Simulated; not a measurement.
# C₃H₈Cl₃GeN: single points with varied inputs, part 2 of 2

Gaussian basis; the settings change from run to run.

**9. B3LYP5/def2-mTZVPP**

Options: charge +1, multiplicity 2, restricted open-shell orbitals, atoms shaken by 0.03 Å, finite nuclei.

in.yaml reads:

```yaml
crystal:
  periodic: [false, false, false]
  atoms:
    - {symbol: C, position_ang: [-0.101858, -1.953234, 0.492477]}
    - {symbol: C, position_ang: [-0.372203, -0.481028, 0.090445]}
    - {symbol: C, position_ang: [-1.237053, 0.270535, 1.073627]}
    - {symbol: N, position_ang: [0.879101, 0.198833, -0.158226]}
    - {symbol: Ge, position_ang: [1.230502, 1.431076, -1.322070]}
    - {symbol: Cl, position_ang: [0.544905, 0.711397, -3.258779]}
    - {symbol: Cl, position_ang: [0.011641, 3.270248, -1.113126]}
    - {symbol: Cl, position_ang: [3.157699, 2.050357, -1.334782]}
    - {symbol: H, position_ang: [-1.088447, -2.478487, 0.560192]}
    - {symbol: H, position_ang: [0.394633, -2.442573, -0.294093]}
    - {symbol: H, position_ang: [0.382279, -1.965341, 1.421447]}
    - {symbol: H, position_ang: [-0.961856, -0.461609, -0.849237]}
    - {symbol: H, position_ang: [-1.380493, 1.321145, 0.823512]}
    - {symbol: H, position_ang: [-0.758725, 0.312411, 2.061081]}
    - {symbol: H, position_ang: [-2.205497, -0.217084, 1.202037]}
    - {symbol: H, position_ang: [1.478584, 0.267776, 0.648703]}
basis:
  gaussian: {orbitals: def2-mTZVPP, nuclear_model: gaussian}
total_charge: 1
magnetization: {spin_polarized: false, initial_magnetization: 1}
hamiltonian: {xc: {name: B3LYP5}}
output: {forces: true}
```

The run is started by

```console
$ dft run in.yaml --threads 5 --pin off --events-out ev --progress --plain --max-ram 66560MiB --backend cpu
```

Output (excerpt; [...] marks lines left out):

```text
Functional definition: B3LYP5
  name "B3LYP5"
  cite "Stephens, Devlin, Chabalowski & Frisch, J. Phys. Chem. 98, 11623 (1994) doi:10.1021/j100096a001"
  cite "Becke, Phys. Rev. A 38, 3098 (1988) doi:10.1103/PhysRevA.38.3098"
  cite "Lee, Yang & Parr, Phys. Rev. B 37, 785 (1988) doi:10.1103/PhysRevB.37.785"
  cite "Vosko, Wilk & Nusair, Can. J. Phys. 58, 1200 (1980) doi:10.1139/p80-159"
[...]
2187 factors; integrals over basis functions are off by at most 1.2e-3 eV
[...]
mean field -98804.56652997 eV, -3631.0008478359 hartree, gradient 3.5e-5 eV, S^2 0.750000; 10 other end points of the search recorded, 0 dependent functions left out
[...]
reference -98804.56687253 eV, -3631.0008604245 hartree; 58, 57 occupied and 180, 181 virtual orbitals, 2187 factors
Total energy: -98804.56687253 eV, -3631.0008604245 hartree
[...]
Atom 6 at     0.011641     3.270248    -1.113126 Å, force     0.262572    -0.831391     0.447152 eV/Å
Atom 7 at     3.157699     2.050357    -1.334782 Å, force     2.065293     0.274733     0.261377 eV/Å
Atom 8 at    -1.088447    -2.478487     0.560192 Å, force     0.595930     0.600146     0.218263 eV/Å
Atom 9 at     0.394633    -2.442573    -0.294093 Å, force     1.144956    -0.636831    -0.819074 eV/Å
Atom 10 at     0.382279    -1.965341     1.421447 Å, force     0.896739    -0.439971     1.339381 eV/Å
Atom 11 at    -0.961856    -0.461609    -0.849237 Å, force     0.634518    -0.112182     0.142286 eV/Å
Atom 12 at    -1.380493     1.321145     0.823512 Å, force    -0.126065    -0.060690    -0.492290 eV/Å
Atom 13 at    -0.758725     0.312411     2.061081 Å, force    -0.089366    -0.240939     0.050405 eV/Å
Atom 14 at    -2.205497    -0.217084     1.202037 Å, force     0.086367    -0.164814    -0.257933 eV/Å
Atom 15 at     1.478584     0.267776     0.648703 Å, force     0.516010    -0.478282     0.780146 eV/Å
Dipole moment:    -0.328517    -0.953755     1.103671 e Å
```

Run time: 61 s. Hardware: 5 threads of AMD EPYC 7R13, shared host; peak memory 1.4 GiB.

Largest force 6.233 eV/Å.

**10. r2SCANh/aug-cc-pVTZ**

Set apart from the defaults: atoms shaken by 0.15 Å, D3(BJ) dispersion, relativity set to none.

in.yaml reads:

```yaml
crystal:
  periodic: [false, false, false]
  atoms:
    - {symbol: C, position_ang: [-0.189738, -1.928783, 0.320223]}
    - {symbol: C, position_ang: [-0.510264, -0.499583, -0.296414]}
    - {symbol: C, position_ang: [-1.326217, 0.288410, 1.253981]}
    - {symbol: N, position_ang: [1.105592, 0.122873, -0.111832]}
    - {symbol: Ge, position_ang: [1.169496, 1.607283, -1.418437]}
    - {symbol: Cl, position_ang: [0.413544, 0.641109, -3.573224]}
    - {symbol: Cl, position_ang: [-0.188930, 3.264176, -1.197237]}
    - {symbol: Cl, position_ang: [3.141069, 1.826861, -1.332784]}
    - {symbol: H, position_ang: [-1.169154, -2.343934, 0.609721]}
    - {symbol: H, position_ang: [0.214053, -2.624588, -0.238222]}
    - {symbol: H, position_ang: [0.443434, -1.721559, 1.291188]}
    - {symbol: H, position_ang: [-1.098417, -0.608320, -0.867053]}
    - {symbol: H, position_ang: [-1.657380, 0.915608, 0.899667]}
    - {symbol: H, position_ang: [-0.826333, 0.122698, 2.060410]}
    - {symbol: H, position_ang: [-2.499920, -0.362635, 1.174822]}
    - {symbol: H, position_ang: [1.602872, 0.533582, 0.713982]}
basis:
  gaussian: {orbitals: aug-cc-pVTZ}
hamiltonian: {xc: {name: r2SCANh}, dispersion: d3bj, pseudopotentials: {relativity: none}}
output: {forces: true}
```

The run is started by

```console
$ dft run in.yaml --threads 5 --pin off --events-out ev --progress --plain --max-ram 66560MiB --backend cuda --devices 0, --max-vram 37GiB
```

Output (excerpt; [...] marks lines left out):

```text
Warning: the engine holds no damping parameters fitted to this dispersion correction and functional, so the run takes those fitted to r2scanh beside the three-body term, which d3bj leaves out (hamiltonian.dispersion, under Limitations)
Functional definition: r2SCANh
  name "r2SCANh"
  cite "Bursch, Neugebauer, Ehlert & Grimme, J. Chem. Phys. 156, 134105 (2022) doi:10.1063/5.0086040"
  cite "Furness, Kaplan, Ning, Perdew & Sun, J. Phys. Chem. Lett. 11, 8208 (2020) doi:10.1021/acs.jpclett.0c02405"
  cite "Furness, Kaplan, Ning, Perdew & Sun, J. Phys. Chem. Lett. 11, 9248 (2020) doi:10.1021/acs.jpclett.0c03077"
  parent r2scan
[...]
2794 factors; their error is unknown
[...]
mean field -98809.35525354 eV, -3631.1768301809 hartree, gradient 4.8e-5 eV, S^2 0.000000; 0 other end points of the search recorded, 0 dependent functions left out
[...]
reference -98809.35528359 eV, -3631.1768312855 hartree; 58, 58 occupied and 519, 519 virtual orbitals, 2794 factors
[...]
Atom 5 at     0.413544     0.641109    -3.573224 Å, force     0.868132     1.048808     2.316609 eV/Å
Atom 6 at    -0.188930     3.264176    -1.197237 Å, force     0.494204    -0.216145    -0.048000 eV/Å
Atom 7 at     3.141069     1.826861    -1.332784 Å, force     3.369615     1.240516    -0.404090 eV/Å
Atom 8 at    -1.169154    -2.343934     0.609721 Å, force     0.303324     0.066177     0.257519 eV/Å
Atom 9 at     0.214053    -2.624588    -0.238222 Å, force     2.604693    -3.005157    -3.237352 eV/Å
Atom 10 at     0.443434    -1.721559     1.291188 Å, force    -1.291385    -0.852887    -1.973278 eV/Å
Atom 11 at    -1.098417    -0.608320    -0.867053 Å, force   -12.999943    -0.632025   -15.529251 eV/Å
Atom 12 at    -1.657380     0.915608     0.899667 Å, force    -9.107675    21.436346    -9.938750 eV/Å
Atom 13 at    -0.826333     0.122698     2.060410 Å, force     2.945178    -0.587787     4.564335 eV/Å
Atom 14 at    -2.499920    -0.362635     1.174822 Å, force     3.536513     1.194851     0.960868 eV/Å
Atom 15 at     1.602872     0.533582     0.713982 Å, force    -2.002635    -0.607895    -0.033586 eV/Å
Dipole moment:     0.004241     0.008526     0.656344 e Å
```

Wall time 15 s (1 × H100 (card shared with other runs) with 5 threads of AMD EPYC 7R13, shared host); peak host memory 1.4 GiB.

Largest force 28.508 eV/Å, dipole 3.15 D.

**11. The runs in one table**

```
              level  charge  multiplicity  geometry  functions  energy (eV)   time
    LC-wPBE/cc-pVDZ       0             1   relaxed        177   -98800.971  4.8 s
  PBE0/x2c-TZVPPall       1             2    shaken        410   -99501.343   28 s
        wB97X/6-31G       0             1   relaxed        120   -98807.798   15 s
  HSE06/aug-cc-pVTZ       0             1   relaxed        577   -98801.163  9.5 s
  wPBEh/def2-mTZVPP       0             1    scaled        238   -98786.285   53 s
   BLYP/aug-cc-pVTZ       0             1   relaxed        577   -98826.037  9.6 s
       BHLYP/6-31G*       0             1   relaxed        168   -98810.058  8.5 s
 B3LYP5/def2-mTZVPP       1             2    shaken        238   -98804.567   61 s
r2SCANh/aug-cc-pVTZ       0             1    shaken        577   -98809.529   15 s
```

**12. Outcome**

This closing draws on all 2 parts.

| quantity | value |
| --- | --- |
| runs | 9 |
| quickest | LC-wPBE/cc-pVDZ, 4.8 s |
| slowest | B3LYP5/def2-mTZVPP, 61 s |
| spread of total energies, same state and geometry | 25.1 eV |
| dipole, same state and geometry | 2.88 to 4.07 D |

B3LYP5/def2-mTZVPP took 13 times as long as LC-wPBE/cc-pVDZ. The jobs differ in tasks and options as well as level. The totals spread over 25 eV; they can't be compared across methods or bases. At the PBE0-D4/def2-TZVP geometry and in the same state, runs without warnings or point charges leave forces up to 1.55 eV/Å (wB97X/6-31G), against 28.5 eV/Å where the atoms were moved. At that geometry and state the dipole changes by 41 % between the lowest and highest value.
